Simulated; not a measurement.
**C2H6BClO: one molecule under many settings**

Aim: run C2H6BClO under a spread of inputs, and see what each costs and gives.

The runs use an electronic-structure code, Gaussian basis; the settings change from run to run.

## 1. The relaxed structure

The structure was relaxed beforehand with PBE0-D4 in a triple-zeta def2 set.

SMILES `COCBCl`, 11 atoms, charge 0, spin multiplicity 1.

Atoms are counted from 1 here; the program's logs count them from 0.

Bond lengths: C1–O2 1.400 Å, C1–H6 1.100 Å, C1–H7 1.100 Å, C1–H8 1.090 Å, O2–C3 1.410 Å, C3–B4 1.562 Å, C3–H9 1.105 Å, C3–H10 1.100 Å, B4–Cl5 1.747 Å, B4–H11 1.192 Å. Angles: O2–C1–H6 111.4°, O2–C1–H7 111.9°, O2–C1–H8 107.6°, H6–C1–H7 108.2°, H6–C1–H8 109.0°, H7–C1–H8 108.7°, C1–O2–C3 112.2°, O2–C3–B4 115.5°, O2–C3–H9 111.2°, O2–C3–H10 106.8°, B4–C3–H9 110.8°, B4–C3–H10 107.1°, H9–C3–H10 104.6°, C3–B4–Cl5 118.6°, C3–B4–H11 124.0°, Cl5–B4–H11 117.3°.

Coordinates:

```xyz
11

C    -1.43054    0.23810   -0.64658
O    -0.53313   -0.83564   -0.61685
C     0.77375   -0.42706   -0.28236
B     0.99871   -0.05066    1.21677
Cl    2.58863    0.47014    1.71962
H    -1.14672    0.97651   -1.41070
H    -1.48743    0.75209    0.32384
H    -2.41559   -0.16124   -0.88841
H     1.12186    0.38344   -0.94708
H     1.43839   -1.27414   -0.50533
H     0.15747   -0.12854    2.05757
```

## 2. RPA/aug-cc-pVDZ

This run has charge -1, multiplicity 2, atoms shaken by 0.03 Å.

in.yaml

```yaml
crystal:
  periodic: [false, false, false]
  atoms:
    - {symbol: C, position_ang: [-1.417250, 0.194418, -0.622281]}
    - {symbol: O, position_ang: [-0.549427, -0.856812, -0.649241]}
    - {symbol: C, position_ang: [0.782271, -0.415908, -0.289729]}
    - {symbol: B, position_ang: [1.035697, -0.007458, 1.178549]}
    - {symbol: Cl, position_ang: [2.586269, 0.426824, 1.694851]}
    - {symbol: H, position_ang: [-1.175614, 0.994453, -1.407151]}
    - {symbol: H, position_ang: [-1.505211, 0.785510, 0.339345]}
    - {symbol: H, position_ang: [-2.455274, -0.096223, -0.928630]}
    - {symbol: H, position_ang: [1.110372, 0.357329, -0.931865]}
    - {symbol: H, position_ang: [1.415536, -1.274315, -0.467041]}
    - {symbol: H, position_ang: [0.226232, -0.099175, 2.063816]}
basis:
  gaussian: {orbitals: aug-cc-pVDZ}
total_charge: -1
magnetization: {spin_polarized: true, initial_magnetization: 1}
hamiltonian: {xc: {name: HSE06}}
correlation: {method: rpa}
```

Run with:

```sh
> dft run in.yaml --threads 4 --pin off --events-out ev --progress --plain --max-ram 10444MiB
```

What it wrote (excerpt; [...] marks lines left out):

```text
Functional definition: HSE06
  name "HSE06"
  cite "Heyd, Scuseria & Ernzerhof, J. Chem. Phys. 118, 8207 (2003) doi:10.1063/1.1564060"
  cite "Krukau, Vydrov, Izmaylov & Scuseria, J. Chem. Phys. 125, 224106 (2006) doi:10.1063/1.2404663"
  cite "Heyd & Scuseria, J. Chem. Phys. 120, 7274 (2004) doi:10.1063/1.1668634"
  cite "Ernzerhof & Perdew, J. Chem. Phys. 109, 3313 (1998) doi:10.1063/1.476928"
  cite "Perdew, Burke & Ernzerhof, Phys. Rev. Lett. 77, 3865 (1996) doi:10.1103/PhysRevLett.77.3865"
  parent pbe
[...]
  # The whole range is PBE's own exchange, as in plane waves. The composition of these papers is wPBEh.
[...]
1693 factors; integrals over basis functions are off by at most 6.3e-4 eV
225 factors; integrals over basis functions are off by at most 5.7e-7 eV
[...]
mean field -17407.96541056 eV, -639.7309292952 hartree, gradient 7.7e-6 eV, S^2 0.752833; 12 other end points of the search recorded, 0 dependent functions left out
9 core orbitals not correlated: weight in the atoms' cores, before any rotation towards them, 1.000 or more for the frozen orbitals, at most 0.000 for the correlated occupied ones
reference -17367.16593849 eV, -638.2315763517 hartree; 16, 15 occupied and 148, 149 virtual orbitals, 1693 factors
Total energy: -17398.08533459 eV, -639.3678432004 hartree
```

Wall time 35 s (4 threads of Intel Xeon Platinum 8488C, shared host); peak memory 0.97 GiB.

⟨S²⟩ 0.753.

## 3. PBE0/aug-cc-pVDZ

This run has atoms shaken by 0.15 Å, a point charge of 0.50 e beside it, D4 dispersion, the search for lower states set to off.

in.yaml

```yaml
crystal:
  periodic: [false, false, false]
  atoms:
    - {symbol: C, position_ang: [-1.657501, 0.089393, -0.615829]}
    - {symbol: O, position_ang: [-0.406010, -1.078778, -0.405589]}
    - {symbol: C, position_ang: [0.767139, -0.437079, -0.275486]}
    - {symbol: B, position_ang: [1.005976, -0.132578, 1.027696]}
    - {symbol: Cl, position_ang: [2.308441, 0.438905, 1.793823]}
    - {symbol: H, position_ang: [-1.127423, 0.718786, -1.311412]}
    - {symbol: H, position_ang: [-1.699515, 0.502887, 0.503024]}
    - {symbol: H, position_ang: [-2.470222, -0.232025, -1.073930]}
    - {symbol: H, position_ang: [1.121957, 0.356134, -1.197282]}
    - {symbol: H, position_ang: [1.405241, -1.489953, -0.574940]}
    - {symbol: H, position_ang: [0.227628, -0.005042, 2.156578]}
basis:
  gaussian: {orbitals: aug-cc-pVDZ, point_charges: [{charge: 0.50, position_ang: [6.683, 0.219, 0.346]}]}
hamiltonian: {xc: {name: PBE0}, dispersion: d4}
scf: {lower_state_search: off}
```

The command is unchanged.

What it wrote (excerpt; [...] marks lines left out):

```text
Functional definition: PBE0
  name "PBE0"
  cite "Adamo & Barone, J. Chem. Phys. 110, 6158 (1999) doi:10.1063/1.478522"
  cite "Perdew, Burke & Ernzerhof, Phys. Rev. Lett. 77, 3865 (1996) doi:10.1103/PhysRevLett.77.3865"
  parent pbe
[...]
1596 factors; their error is unknown
[...]
mean field -17404.74967754 eV, -639.6127532866 hartree, gradient 2.5e-6 eV, S^2 0.000000; 0 other end points of the search recorded, 0 dependent functions left out
reference -17404.74974087 eV, -639.6127556138 hartree; 24, 24 occupied and 149, 149 virtual orbitals, 1596 factors
Total energy: -17404.92803988 eV, -639.6193079817 hartree
Checks for a lower state left out: stability, starts, cluster_reference, orbital_swaps, neighbouring_geometries, increment
```

Run time: 1 s. Hardware: 4 threads of Intel Xeon Platinum 8488C, shared host.

## 4. BLYP/6-31G

Set apart from the defaults: unrestricted orbitals, D4 dispersion.

in.yaml

```yaml
crystal:
  periodic: [false, false, false]
  atoms:
    - {symbol: C, position_ang: [-1.430536, 0.238104, -0.646575]}
    - {symbol: O, position_ang: [-0.533130, -0.835637, -0.616851]}
    - {symbol: C, position_ang: [0.773752, -0.427065, -0.282360]}
    - {symbol: B, position_ang: [0.998711, -0.050664, 1.216767]}
    - {symbol: Cl, position_ang: [2.588634, 0.470145, 1.719623]}
    - {symbol: H, position_ang: [-1.146724, 0.976511, -1.410696]}
    - {symbol: H, position_ang: [-1.487431, 0.752088, 0.323844]}
    - {symbol: H, position_ang: [-2.415590, -0.161244, -0.888414]}
    - {symbol: H, position_ang: [1.121856, 0.383441, -0.947077]}
    - {symbol: H, position_ang: [1.438394, -1.274138, -0.505334]}
    - {symbol: H, position_ang: [0.157467, -0.128541, 2.057575]}
basis:
  gaussian: {orbitals: 6-31G}
magnetization: {spin_polarized: true, initial_magnetization: 0}
hamiltonian: {xc: {name: BLYP}, dispersion: d4}
```

Launched as before.

What it wrote:

```text
Functional definition: BLYP
  name "BLYP"
  cite "Becke, Phys. Rev. A 38, 3098 (1988) doi:10.1103/PhysRevA.38.3098"
  cite "Lee, Yang & Parr, Phys. Rev. B 37, 785 (1988) doi:10.1103/PhysRevB.37.785"
  parameter beta = 0.0042
  parameter a = 0.04918
  parameter b = 0.132
  parameter c = 0.2533
  parameter d = 0.349
  exchange = b88_x(beta = beta)
  correlation = lyp_c(a = a, b = b, c = c, d = d)
787 factors; integrals over basis functions are off by at most 2.4e-4 eV
mean field evaluation 1: about -17407.0072 eV, gradient 3.6e1 eV
mean field evaluation 2: about -17354.2351 eV, gradient 9.4e1 eV
mean field evaluation 4: about -17413.1012 eV, gradient 6.1e0 eV
mean field evaluation 8: about -17413.3269 eV, gradient 2.0e-1 eV
mean field evaluation 16: about -17413.3271 eV, gradient 4.1e-5 eV
mean field -17413.32712825 eV, -639.9279687860 hartree, gradient 4.1e-5 eV, S^2 0.000000; 0 other end points of the search recorded, 0 dependent functions left out
reference -17413.32742228 eV, -639.9279795914 hartree; 24, 24 occupied and 37, 37 virtual orbitals, 787 factors
Total energy: -17413.77417130 eV, -639.9443973153 hartree
```

Wall time 0.6 s (4 threads of Intel Xeon Platinum 8488C, shared host).

⟨S²⟩ 0.000.

## 5. SPW92/ANO-RCC-VTZP

in.yaml, as its differences from that of step 4:

```diff
@@ -15,4 +15,4 @@
 basis:
-  gaussian: {orbitals: 6-31G}
-magnetization: {spin_polarized: true, initial_magnetization: 0}
-hamiltonian: {xc: {name: BLYP}, dispersion: d4}
+  gaussian: {orbitals: ANO-RCC-VTZP}
+hamiltonian: {xc: {name: SPW92}}
+output: {forces: true}
```

Same command.

What it wrote (excerpt; [...] marks lines left out):

```text
Functional definition: SPW92
  name "SPW92"
  cite "Dirac, Proc. Camb. Phil. Soc. 26, 376 (1930) doi:10.1017/S0305004100016108"
  cite "Slater, Phys. Rev. 81, 385 (1951) doi:10.1103/PhysRev.81.385"
  cite "Perdew & Wang, Phys. Rev. B 45, 13244 (1992) doi:10.1103/PhysRevB.45.13244"
[...]
1589 factors; their error is unknown
[...]
mean field -17377.98201697 eV, -638.6290599044 hartree, gradient 6.0e-5 eV, S^2 0.000000; 0 other end points of the search recorded, 0 dependent functions left out
[...]
reference -17377.98209364 eV, -638.6290627219 hartree; 24, 24 occupied and 214, 214 virtual orbitals, 1589 factors
Total energy: -17377.98209364 eV, -638.6290627219 hartree
Relativity: scalar
Atom 0 at    -1.430536     0.238104    -0.646575 Å, force     0.348616    -0.379290     0.013622 eV/Å
Atom 1 at    -0.533130    -0.835637    -0.616851 Å, force     0.052035     0.110278     0.044141 eV/Å
Atom 2 at     0.773752    -0.427065    -0.282360 Å, force    -0.467449     0.065161     0.550415 eV/Å
Atom 3 at     0.998711    -0.050664     1.216767 Å, force     0.240670     0.013327    -0.424407 eV/Å
Atom 4 at     2.588634     0.470145     1.719623 Å, force    -0.186756    -0.075916    -0.079906 eV/Å
Atom 5 at    -1.146724     0.976511    -1.410696 Å, force     0.106400     0.217278    -0.217326 eV/Å
Atom 6 at    -1.487431     0.752088     0.323844 Å, force     0.022107     0.148781     0.312792 eV/Å
Atom 7 at    -2.415590    -0.161244    -0.888414 Å, force    -0.259412    -0.111919    -0.064014 eV/Å
Atom 8 at     1.121856     0.383441    -0.947077 Å, force     0.111825     0.252066    -0.218759 eV/Å
Atom 9 at     1.438394    -1.274138    -0.505334 Å, force     0.203675    -0.225593    -0.067846 eV/Å
Atom 10 at     0.157467    -0.128541     2.057575 Å, force    -0.171710    -0.014173     0.151286 eV/Å
Dipole moment:    -0.084447     0.163007    -0.100884 e Å
```

Run time: 3.1 s. Hardware: 4 threads of Intel Xeon Platinum 8488C, shared host.

Largest force 0.725 eV/Å, dipole 1.01 D.

## 6. PBE0-DH/6-31G*

in.yaml, as its differences from that of step 5:

```diff
@@ -15,4 +15,4 @@
 basis:
-  gaussian: {orbitals: ANO-RCC-VTZP}
-hamiltonian: {xc: {name: SPW92}}
+  gaussian: {orbitals: "6-31G*"}
+hamiltonian: {xc: {name: PBE0-DH}}
 output: {forces: true}
```

The command is unchanged.

What it wrote (excerpt; [...] marks lines left out):

```text
Functional definition: PBE0-DH
  name "PBE0-DH"
  cite "Brémond & Adamo, J. Chem. Phys. 135, 024106 (2011) doi:10.1063/1.3604569"
  cite "Perdew, Burke & Ernzerhof, Phys. Rev. Lett. 77, 3865 (1996) doi:10.1103/PhysRevLett.77.3865"
[...]
913 factors; integrals over basis functions are off by at most 9.5e-4 eV
[...]
mean field -17403.85005073 eV, -639.5796926110 hartree, gradient 4.1e-6 eV, S^2 0.000000; 0 other end points of the search recorded, 0 dependent functions left out
9 core orbitals not correlated: weight in the atoms' cores, before any rotation towards them, 1.000 or more for the frozen orbitals, at most 0.000 for the correlated occupied ones
reference -17403.85006303 eV, -639.5796930632 hartree; 15, 15 occupied and 67, 67 virtual orbitals, 913 factors
second order -21.56782348 eV of doubles, -0.00000000 eV of singles
[...]
Atom 1 at    -0.533130    -0.835637    -0.616851 Å, force     0.034514     0.059137     0.066768 eV/Å
Atom 2 at     0.773752    -0.427065    -0.282360 Å, force    -0.009088    -0.002734    -0.218274 eV/Å
Atom 3 at     0.998711    -0.050664     1.216767 Å, force    -0.102618    -0.020894     0.124164 eV/Å
Atom 4 at     2.588634     0.470145     1.719623 Å, force     0.022247     0.016444     0.017403 eV/Å
Atom 5 at    -1.146724     0.976511    -1.410696 Å, force    -0.024384    -0.049160     0.051608 eV/Å
Atom 6 at    -1.487431     0.752088     0.323844 Å, force    -0.000514    -0.032757    -0.067932 eV/Å
Atom 7 at    -2.415590    -0.161244    -0.888414 Å, force     0.075215    -0.005304     0.012018 eV/Å
Atom 8 at     1.121856     0.383441    -0.947077 Å, force    -0.033588    -0.051776     0.037062 eV/Å
Atom 9 at     1.438394    -1.274138    -0.505334 Å, force    -0.084961     0.041493    -0.001540 eV/Å
Atom 10 at     0.157467    -0.128541     2.057575 Å, force     0.052202     0.011039    -0.030766 eV/Å
Dipole moment:    -0.130212     0.174693    -0.109662 e Å
```

Wall time 2 s (4 threads of Intel Xeon Platinum 8488C, shared host).

Largest force 0.218 eV/Å, dipole 1.17 D.

(Continued in part 2 of 2.)
